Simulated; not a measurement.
# CH6AlFSi: single points with varied inputs, part 2 of 2

Gaussian basis; the settings change from run to run. The steps go on from the part before.

### 6 wB97/aug-cc-pVDZ

This run has multiplicity 3, coordinates scaled by 1.12, high accuracy.

in.yaml

```yaml
crystal:
  periodic: [false, false, false]
  atoms:
    - {symbol: F, position_ang: [-1.355723, 1.721754, -0.173210]}
    - {symbol: C, position_ang: [-0.062015, 0.815322, -0.255093]}
    - {symbol: Al, position_ang: [0.891160, 0.625130, 1.736140]}
    - {symbol: Si, position_ang: [-0.572231, -1.034620, -1.147761]}
    - {symbol: H, position_ang: [0.727941, 1.367327, -1.024842]}
    - {symbol: H, position_ang: [0.090059, 1.297509, 3.166102]}
    - {symbol: H, position_ang: [2.444102, -0.234379, 1.820573]}
    - {symbol: H, position_ang: [-1.550698, -1.918765, -0.128247]}
    - {symbol: H, position_ang: [-1.362592, -0.816728, -2.595862]}
    - {symbol: H, position_ang: [0.843072, -1.879895, -1.394442]}
basis:
  gaussian: {orbitals: aug-cc-pVDZ}
magnetization: {spin_polarized: true, initial_magnetization: 2}
hamiltonian: {xc: {name: wB97}}
accuracy: high
output: {forces: true}
```

On the command line:

```
> dft run in.yaml --threads 2 --pin off --events-out ev --progress --plain --max-ram 4352MiB
```

The program printed, shortened:

```text
Functional definition: wB97
  name "wB97"
  cite "Chai & Head-Gordon, J. Chem. Phys. 128, 084106 (2008) doi:10.1063/1.2834918"
  cite "Becke, J. Chem. Phys. 107, 8554 (1997) doi:10.1063/1.475007"
[...]
  # The coefficients of nought are those of the uniform gas.
[...]
      + integral(e_c_pw_opposite_spin*poly(b97_u_opposite, 1, cos1, cos2, cos3, cos4))
3186 factors; integrals over basis functions are off by at most 3.9e-9 eV
1063 factors; integrals over basis functions are off by at most 2.1e-9 eV
[...]
mean field -18317.47725078 eV, -673.1548729341 hartree, gradient 2.2e-8 eV, S^2 2.006801; 6 other end points of the search recorded, 0 dependent functions left out
[...]
reference -18317.47724872 eV, -673.1548728584 hartree; 25, 23 occupied and 129, 131 virtual orbitals, 3186 factors
Total energy: -18317.47724872 eV, -673.1548728584 hartree
Atom 0 at    -1.355723     1.721754    -0.173210 Å, force     3.966897    -2.605365    -0.145860 eV/Å
Atom 1 at    -0.062015     0.815322    -0.255093 Å, force    -2.160025     2.047095    -3.722463 eV/Å
Atom 2 at     0.891160     0.625130     1.736140 Å, force     1.071621    -0.321784     2.605781 eV/Å
Atom 3 at    -0.572231    -1.034620    -1.147761 Å, force    -0.475764    -1.472031     0.528844 eV/Å
Atom 4 at     0.727941     1.367327    -1.024842 Å, force    -1.925213    -0.805412     2.249746 eV/Å
Atom 5 at     0.090059     1.297509     3.166102 Å, force     0.440154    -0.644973    -1.781643 eV/Å
Atom 6 at     2.444102    -0.234379     1.820573 Å, force    -1.607492     0.870634    -0.666443 eV/Å
Atom 7 at    -1.550698    -1.918765    -0.128247 Å, force     1.407650     1.409126    -1.376868 eV/Å
Atom 8 at    -1.362592    -0.816728    -2.595862 Å, force     1.134197     0.064429     1.908677 eV/Å
Atom 9 at     0.843072    -1.879895    -1.394442 Å, force    -1.852023     1.458280     0.400229 eV/Å
Dipole moment:    -0.111069    -0.343041    -0.937836 e Å
```

Run time: 91 s. Hardware: 2 threads of Arm Neoverse V1, shared host; peak memory 1.6 GiB.

Largest force 4.766 eV/Å, dipole 4.83 D, ⟨S²⟩ 2.007.

### 7 HSE06/def2-TZVPD

Set apart from the defaults: atoms shaken by 0.15 Å.

in.yaml

```yaml
crystal:
  periodic: [false, false, false]
  atoms:
    - {symbol: F, position_ang: [-1.207003, 1.610834, -0.184369]}
    - {symbol: C, position_ang: [0.096899, 0.794496, -0.106003]}
    - {symbol: Al, position_ang: [0.662071, 0.953508, 1.576981]}
    - {symbol: Si, position_ang: [-0.425824, -1.261404, -1.319461]}
    - {symbol: H, position_ang: [0.668718, 1.121150, -1.218420]}
    - {symbol: H, position_ang: [0.269474, 1.311749, 2.879391]}
    - {symbol: H, position_ang: [2.464251, -0.147589, 1.467413]}
    - {symbol: H, position_ang: [-1.474458, -1.740177, -0.100544]}
    - {symbol: H, position_ang: [-1.197472, -0.546017, -2.466281]}
    - {symbol: H, position_ang: [0.561867, -1.589280, -1.303071]}
basis:
  gaussian: {orbitals: def2-TZVPD}
hamiltonian: {xc: {name: HSE06}}
```

The command is unchanged.

The program printed, shortened:

```text
Functional definition: HSE06
  name "HSE06"
  cite "Heyd, Scuseria & Ernzerhof, J. Chem. Phys. 118, 8207 (2003) doi:10.1063/1.1564060"
  cite "Krukau, Vydrov, Izmaylov & Scuseria, J. Chem. Phys. 125, 224106 (2006) doi:10.1063/1.2404663"
  cite "Heyd & Scuseria, J. Chem. Phys. 120, 7274 (2004) doi:10.1063/1.1668634"
  cite "Ernzerhof & Perdew, J. Chem. Phys. 109, 3313 (1998) doi:10.1063/1.476928"
  cite "Perdew, Burke & Ernzerhof, Phys. Rev. Lett. 77, 3865 (1996) doi:10.1103/PhysRevLett.77.3865"
  parent pbe
[...]
  # The whole range is PBE's own exchange, as in plane waves. The composition of these papers is wPBEh.
[...]
1267 factors; their error is unknown
183 factors; integrals over basis functions are off by at most 9.5e-7 eV
[...]
mean field -18308.12349495 eV, -672.8111287475 hartree, gradient 8.0e-5 eV, S^2 0.000000; 0 other end points of the search recorded, 0 dependent functions left out
reference -18308.12355806 eV, -672.8111310668 hartree; 24, 24 occupied and 193, 193 virtual orbitals, 1267 factors
Total energy: -18308.12355806 eV, -672.8111310668 hartree
```

Run time: 5.5 s. Hardware: 2 threads of Arm Neoverse V1, shared host; peak memory 0.43 GiB.

### 8 r2SCAN0/cc-pVTZ

Options: multiplicity 3, D4 dispersion, high accuracy.

in.yaml

```yaml
crystal:
  periodic: [false, false, false]
  atoms:
    - {symbol: F, position_ang: [-1.210467, 1.537280, -0.154652]}
    - {symbol: C, position_ang: [-0.055371, 0.727966, -0.227761]}
    - {symbol: Al, position_ang: [0.795679, 0.558152, 1.550125]}
    - {symbol: Si, position_ang: [-0.510920, -0.923768, -1.024786]}
    - {symbol: H, position_ang: [0.649947, 1.220828, -0.915037]}
    - {symbol: H, position_ang: [0.080410, 1.158490, 2.826876]}
    - {symbol: H, position_ang: [2.182234, -0.209267, 1.625512]}
    - {symbol: H, position_ang: [-1.384552, -1.713183, -0.114506]}
    - {symbol: H, position_ang: [-1.216600, -0.729222, -2.317734]}
    - {symbol: H, position_ang: [0.752743, -1.678478, -1.245037]}
basis:
  gaussian: {orbitals: cc-pVTZ}
magnetization: {spin_polarized: true, initial_magnetization: 2}
hamiltonian: {xc: {name: r2SCAN0}, dispersion: d4}
accuracy: high
output: {forces: true}
```

Same command.

The program printed, shortened:

```text
Functional definition: r2SCAN0
  name "r2SCAN0"
  cite "Bursch, Neugebauer, Ehlert & Grimme, J. Chem. Phys. 156, 134105 (2022) doi:10.1063/5.0086040"
  cite "Furness, Kaplan, Ning, Perdew & Sun, J. Phys. Chem. Lett. 11, 8208 (2020) doi:10.1021/acs.jpclett.0c02405"
  cite "Furness, Kaplan, Ning, Perdew & Sun, J. Phys. Chem. Lett. 11, 9248 (2020) doi:10.1021/acs.jpclett.0c03077"
  parent r2scan
[...]
3780 factors; integrals over basis functions are off by at most 3.3e-9 eV
[...]
mean field -18318.68535753 eV, -673.1992700385 hartree, gradient 8.4e-8 eV, S^2 2.010464; 2 other end points of the search recorded, 0 dependent functions left out
[...]
reference -18318.68536116 eV, -673.1992701718 hartree; 25, 23 occupied and 187, 189 virtual orbitals, 3780 factors
Total energy: -18318.74092136 eV, -673.2013119713 hartree
Atom 0 at    -1.210467     1.537280    -0.154652 Å, force     2.088246    -1.173402     0.210643 eV/Å
Atom 1 at    -0.055371     0.727966    -0.227761 Å, force    -2.659799     2.018502    -3.378527 eV/Å
Atom 2 at     0.795679     0.558152     1.550125 Å, force     1.060126    -0.367908     2.835563 eV/Å
Atom 3 at    -0.510920    -0.923768    -1.024786 Å, force    -0.291796    -1.841414     0.861088 eV/Å
Atom 4 at     0.649947     1.220828    -0.915037 Å, force     0.045876     0.352235     0.648879 eV/Å
Atom 5 at     0.080410     1.158490     2.826876 Å, force    -0.413847     0.060402    -0.327892 eV/Å
Atom 6 at     2.182234    -0.209267     1.625512 Å, force     0.065842    -0.013033    -0.658834 eV/Å
Atom 7 at    -1.384552    -1.713183    -0.114506 Å, force     0.085785     0.215492    -0.134612 eV/Å
Atom 8 at    -1.216600    -0.729222    -2.317734 Å, force     0.086628     0.419995    -0.072749 eV/Å
Atom 9 at     0.752743    -1.678478    -1.245037 Å, force    -0.067060     0.329132     0.016440 eV/Å
Dipole moment:    -0.167020    -0.160928    -0.877399 e Å
```

Run time: 99 s. Hardware: 2 threads of Arm Neoverse V1, shared host; peak memory 1.7 GiB.

Largest force 4.750 eV/Å, dipole 4.36 D, ⟨S²⟩ 2.010.

### 9 RPA/pcseg-2

Options: charge +1, multiplicity 2, atoms shaken by 0.08 Å, correlated electrons set to outside_noble_gas, high accuracy.

in.yaml

```yaml
crystal:
  periodic: [false, false, false]
  atoms:
    - {symbol: F, position_ang: [-1.167528, 1.608513, -0.012641]}
    - {symbol: C, position_ang: [-0.046692, 0.721113, -0.184557]}
    - {symbol: Al, position_ang: [0.736122, 0.506459, 1.680725]}
    - {symbol: Si, position_ang: [-0.564107, -0.754519, -0.997757]}
    - {symbol: H, position_ang: [0.717272, 1.300684, -0.942442]}
    - {symbol: H, position_ang: [0.070716, 1.339834, 2.860842]}
    - {symbol: H, position_ang: [2.280485, -0.128580, 1.594489]}
    - {symbol: H, position_ang: [-1.362053, -1.642523, -0.065486]}
    - {symbol: H, position_ang: [-1.293968, -0.663018, -2.162339]}
    - {symbol: H, position_ang: [0.777458, -1.688948, -1.362876]}
basis:
  gaussian: {orbitals: pcseg-2}
total_charge: 1
magnetization: {spin_polarized: true, initial_magnetization: 1}
hamiltonian: {xc: {name: HSE06}}
correlation: {method: rpa, electrons: outside_noble_gas}
accuracy: high
```

Same command.

The program printed, shortened:

```text
Functional definition: HSE06
  name "HSE06"
  cite "Heyd, Scuseria & Ernzerhof, J. Chem. Phys. 118, 8207 (2003) doi:10.1063/1.1564060"
  cite "Krukau, Vydrov, Izmaylov & Scuseria, J. Chem. Phys. 125, 224106 (2006) doi:10.1063/1.2404663"
  cite "Heyd & Scuseria, J. Chem. Phys. 120, 7274 (2004) doi:10.1063/1.1668634"
  cite "Ernzerhof & Perdew, J. Chem. Phys. 109, 3313 (1998) doi:10.1063/1.476928"
  cite "Perdew, Burke & Ernzerhof, Phys. Rev. Lett. 77, 3865 (1996) doi:10.1103/PhysRevLett.77.3865"
  parent pbe
[...]
  # The whole range is PBE's own exchange, as in plane waves. The composition of these papers is wPBEh.
[...]
3899 factors; integrals over basis functions are off by at most 1.4e-8 eV
123 factors; integrals over basis functions are off by at most 2.1e-9 eV
[...]
mean field -18305.53249724 eV, -672.7159113379 hartree, gradient 7.9e-8 eV, S^2 0.758392; 6 other end points of the search recorded, 0 dependent functions left out
12 core orbitals not correlated: weight in the atoms' cores, before any rotation towards them, 1.000 or more for the frozen orbitals, at most 0.000 for the correlated occupied ones
reference -18265.51366398 eV, -671.2452463415 hartree; 12, 11 occupied and 188, 189 virtual orbitals, 3899 factors
Total energy: -18292.48296698 eV, -672.2363499460 hartree
```

It took 95 s on 2 threads of Arm Neoverse V1, shared host; peak memory 1.8 GiB.

⟨S²⟩ 0.758.

### 10 RPBE/6-31G

Options: atoms shaken by 0.03 Å, D3(BJ) with three-body dispersion, high accuracy.

in.yaml

```yaml
crystal:
  periodic: [false, false, false]
  atoms:
    - {symbol: F, position_ang: [-1.254089, 1.532177, -0.145838]}
    - {symbol: C, position_ang: [-0.078157, 0.721554, -0.194653]}
    - {symbol: Al, position_ang: [0.815477, 0.541439, 1.538085]}
    - {symbol: Si, position_ang: [-0.491405, -0.905564, -1.093686]}
    - {symbol: H, position_ang: [0.685137, 1.210606, -0.918109]}
    - {symbol: H, position_ang: [0.106109, 1.166694, 2.852264]}
    - {symbol: H, position_ang: [2.168999, -0.236551, 1.669537]}
    - {symbol: H, position_ang: [-1.377911, -1.739694, -0.097565]}
    - {symbol: H, position_ang: [-1.167119, -0.675103, -2.288114]}
    - {symbol: H, position_ang: [0.733498, -1.679787, -1.241591]}
basis:
  gaussian: {orbitals: 6-31G}
hamiltonian: {xc: {name: RPBE}, dispersion: d3bjatm}
accuracy: high
```

Same command.

The program printed:

```text
Functional definition: RPBE
  name "RPBE"
  cite "Hammer, Hansen & Nørskov, Phys. Rev. B 59, 7413 (1999) doi:10.1103/PhysRevB.59.7413"
  cite "Perdew, Burke & Ernzerhof, Phys. Rev. Lett. 77, 3865 (1996) doi:10.1103/PhysRevLett.77.3865"
  parameter kappa = 0.804
  parameter beta = 0.06672455060314922
  exchange = rpbe_x(kappa = kappa, mu = beta*pi^2/3)
  correlation = pbe_c(beta = beta)
1434 factors; integrals over basis functions are off by at most 3.6e-9 eV
mean field evaluation 1: about -18316.5641 eV, gradient 3.6e1 eV
mean field evaluation 2: about -18311.8974 eV, gradient 5.2e1 eV
mean field evaluation 4: about -18320.0225 eV, gradient 1.2e0 eV
mean field evaluation 8: about -18320.0147 eV, gradient 1.3e-2 eV
mean field evaluation 16: about -18320.0147 eV, gradient 1.2e-6 eV
mean field -18320.01465921 eV, -673.2481209742 hartree, gradient 8.5e-8 eV, S^2 0.000000; 0 other end points of the search recorded, 0 dependent functions left out
reference -18320.01466418 eV, -673.2481211567 hartree; 24, 24 occupied and 32, 32 virtual orbitals, 1434 factors
Total energy: -18321.16055845 eV, -673.2902319942 hartree
```

It took 3.2 s on 2 threads of Arm Neoverse V1, shared host.

### 11 The runs in one table

```
                level  charge  multiplicity               geometry  functions  energy (eV)     time
      B3LYP/def2-TZVP      -1             2                relaxed        172   -18357.352      7 s
r2SCAN50/ANO-RCC-VTZP       1             2  relaxed, point charge        212   -18346.269  7.4 min
      PBE0/def2-TZVPP       0             1                relaxed        230   -18316.811     32 s
  LC-wPBE/aug-cc-pVTZ       0             1                 shaken        330   -18318.510     22 s
     wB97/aug-cc-pVDZ       0             3                 scaled        154   -18317.477     91 s
     HSE06/def2-TZVPD       0             1                 shaken        217   -18308.124    5.5 s
      r2SCAN0/cc-pVTZ       0             3                relaxed        212   -18318.741     99 s
          RPA/pcseg-2       1             2                 shaken        212   -18292.483     95 s
           RPBE/6-31G       0             1                 shaken         56   -18321.161    3.2 s
```

### 12 Outcome

This closing draws on all 2 parts.

| quantity | value |
| --- | --- |
| runs | 9 |
| quickest | RPBE/6-31G, 3.2 s |
| slowest | r2SCAN50/ANO-RCC-VTZP, 7.4 min |

The runs differ in state or geometry as well as level, so their energies can't be set against each other. Run time spans a factor of 139, from RPBE/6-31G to r2SCAN50/ANO-RCC-VTZP. The jobs differ in tasks and options as well as level. At the PBE0-D4/def2-TZVP geometry and in the same state, runs without warnings or point charges leave forces up to 0.03 eV/Å (PBE0/def2-TZVPP), against 10.3 eV/Å where the atoms were moved.
